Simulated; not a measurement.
# Hf3Te2: the cost of one run

Computed with an electronic-structure code (DFT PBE, scalar-relativistic, plane waves, PAW, unless a step's input says otherwise).

## 1. The starting structure

Symmetry: I4/mmm, No. 139, tetragonal system. Conventional cell: a = 3.684 Å, b = 3.684 Å, c = 18.717 Å, α = 90.00°, β = 90.00°, γ = 90.00°. Around Hf (site symmetry 4mm) lie 4 Te at 2.92 Å and 4 Hf at 3.13 Å. Hf (site symmetry 4/mmm) is surrounded by 2 Te at 3.04 Å and 8 Hf at 3.13 Å. Te (site symmetry 4mm) has 5 Hf at 2.92 to 3.04 Å in its first shell of neighbours.

Structure file:

```cif
data_structure
_symmetry_space_group_name_H-M 'I4/mmm'
_symmetry_Int_Tables_number 139
_cell_length_a 3.6837
_cell_length_b 3.6837
_cell_length_c 18.7169
_cell_angle_alpha 90.000
_cell_angle_beta 90.000
_cell_angle_gamma 90.000
_cell_volume 253.97
loop_
_atom_site_label
_atom_site_type_symbol
_atom_site_symmetry_multiplicity
_atom_site_Wyckoff_symbol
_atom_site_fract_x
_atom_site_fract_y
_atom_site_fract_z
_atom_site_occupancy
Hf1 Hf 4 e 0.50000 0.50000 0.40760 1
Hf2 Hf 2 b 0.50000 0.50000 0.00000 1
Te1 Te 4 e 0.00000 0.00000 0.33752 1
```

The runs take a perfect supercell of 60 atoms; the defect goes to fractional position (0.849, 0.290, 0.105).

## 2. The perfect supercell

Input file input.yaml:

```yaml
crystal:
  lattice:
    - [-7.367304, -7.367304, 1.0e-06]
    - [5.525478, -1.841826, -9.358436]
    - [9.20913, -5.525478, 9.358435]
  atoms:
    - { symbol: Hf, position: [0.848734, 0.289873, 0.105063] }
    - { symbol: Hf, position: [0.682068, 0.956539, 0.771731] }
    - { symbol: Hf, position: [0.515401, 0.623206, 0.438397] }
    - { symbol: Hf, position: [0.848734, 0.789873, 0.605063] }
    - { symbol: Hf, position: [0.682068, 0.456539, 0.271731] }
    - { symbol: Hf, position: [0.348734, 0.289873, 0.105063] }
    - { symbol: Hf, position: [0.182068, 0.956539, 0.771731] }
    - { symbol: Hf, position: [0.515401, 0.123206, 0.938397] }
    - { symbol: Hf, position: [0.348734, 0.789873, 0.605063] }
    - { symbol: Hf, position: [0.015401, 0.623206, 0.438397] }
    - { symbol: Hf, position: [0.182068, 0.456539, 0.271731] }
    - { symbol: Hf, position: [0.015401, 0.123206, 0.938397] }
    - { symbol: Hf, position: [0.984599, 0.876794, 0.061603] }
    - { symbol: Hf, position: [0.817932, 0.543461, 0.728269] }
    - { symbol: Hf, position: [0.984599, 0.376794, 0.561603] }
    - { symbol: Hf, position: [0.651266, 0.210127, 0.394937] }
    - { symbol: Hf, position: [0.484599, 0.876794, 0.061603] }
    - { symbol: Hf, position: [0.817932, 0.043461, 0.228269] }
    - { symbol: Hf, position: [0.651266, 0.710127, 0.894937] }
    - { symbol: Hf, position: [0.317932, 0.543461, 0.728269] }
    - { symbol: Hf, position: [0.151266, 0.210127, 0.394937] }
    - { symbol: Hf, position: [0.484599, 0.376794, 0.561603] }
    - { symbol: Hf, position: [0.317932, 0.043461, 0.228269] }
    - { symbol: Hf, position: [0.151266, 0.710127, 0.894937] }
    - { symbol: Hf, position: [0.916667, 0.833333, 0.833334] }
    - { symbol: Hf, position: [0.75, 0.5, 0.5] }
    - { symbol: Hf, position: [0.583333, 0.166667, 0.166666] }
    - { symbol: Hf, position: [0.916667, 0.333333, 0.333334] }
    - { symbol: Hf, position: [0.75, 0.0, 0.0] }
    - { symbol: Hf, position: [0.416667, 0.833333, 0.833334] }
    - { symbol: Hf, position: [0.25, 0.5, 0.5] }
    - { symbol: Hf, position: [0.583333, 0.666667, 0.666666] }
    - { symbol: Hf, position: [0.416667, 0.333333, 0.333334] }
    - { symbol: Hf, position: [0.083333, 0.166667, 0.166666] }
    - { symbol: Hf, position: [0.25, 0.0, 0.0] }
    - { symbol: Hf, position: [0.083333, 0.666667, 0.666666] }
    - { symbol: Te, position: [0.943747, 0.549977, 0.225011] }
    - { symbol: Te, position: [0.777081, 0.216643, 0.891679] }
    - { symbol: Te, position: [0.943747, 0.049977, 0.725011] }
    - { symbol: Te, position: [0.610414, 0.88331, 0.558345] }
    - { symbol: Te, position: [0.443747, 0.549977, 0.225011] }
    - { symbol: Te, position: [0.777081, 0.716643, 0.391679] }
    - { symbol: Te, position: [0.610414, 0.38331, 0.058345] }
    - { symbol: Te, position: [0.277081, 0.216643, 0.891679] }
    - { symbol: Te, position: [0.110414, 0.88331, 0.558345] }
    - { symbol: Te, position: [0.443747, 0.049977, 0.725011] }
    - { symbol: Te, position: [0.277081, 0.716643, 0.391679] }
    - { symbol: Te, position: [0.110414, 0.38331, 0.058345] }
    - { symbol: Te, position: [0.889586, 0.61669, 0.941655] }
    - { symbol: Te, position: [0.722919, 0.283357, 0.608321] }
    - { symbol: Te, position: [0.556253, 0.950023, 0.274989] }
    - { symbol: Te, position: [0.889586, 0.11669, 0.441655] }
    - { symbol: Te, position: [0.722919, 0.783357, 0.108321] }
    - { symbol: Te, position: [0.389586, 0.61669, 0.941655] }
    - { symbol: Te, position: [0.222919, 0.283357, 0.608321] }
    - { symbol: Te, position: [0.556253, 0.450023, 0.774989] }
    - { symbol: Te, position: [0.389586, 0.11669, 0.441655] }
    - { symbol: Te, position: [0.056253, 0.950023, 0.274989] }
    - { symbol: Te, position: [0.222919, 0.783357, 0.108321] }
    - { symbol: Te, position: [0.056253, 0.450023, 0.774989] }
basis:
  ecutwfc: 420
  fft_grid_basis: typed
kpoints:
  mp_grid: { grid: [1, 1, 1] }
hamiltonian:
  xc: pbe
  pseudopotentials: { kind: paw }
scf:
  occupations: { method: gaussian, width: 0.05 }
output:
  forces: true
  stress: false
  eigenvalues: true
  bader: false
  write_density: true
  volumetric_format: npy
```

Command:

```sh
> dft run input.yaml --threads 8 --pin off --max-ram 16384MiB --backend cpu --events-out ev --progress --plain --runs-dir out
```

Q: Estimate wall time and peak memory on 8 threads of Arm Neoverse V2, shared host.

About 22 s, with a peak of 3 GiB.
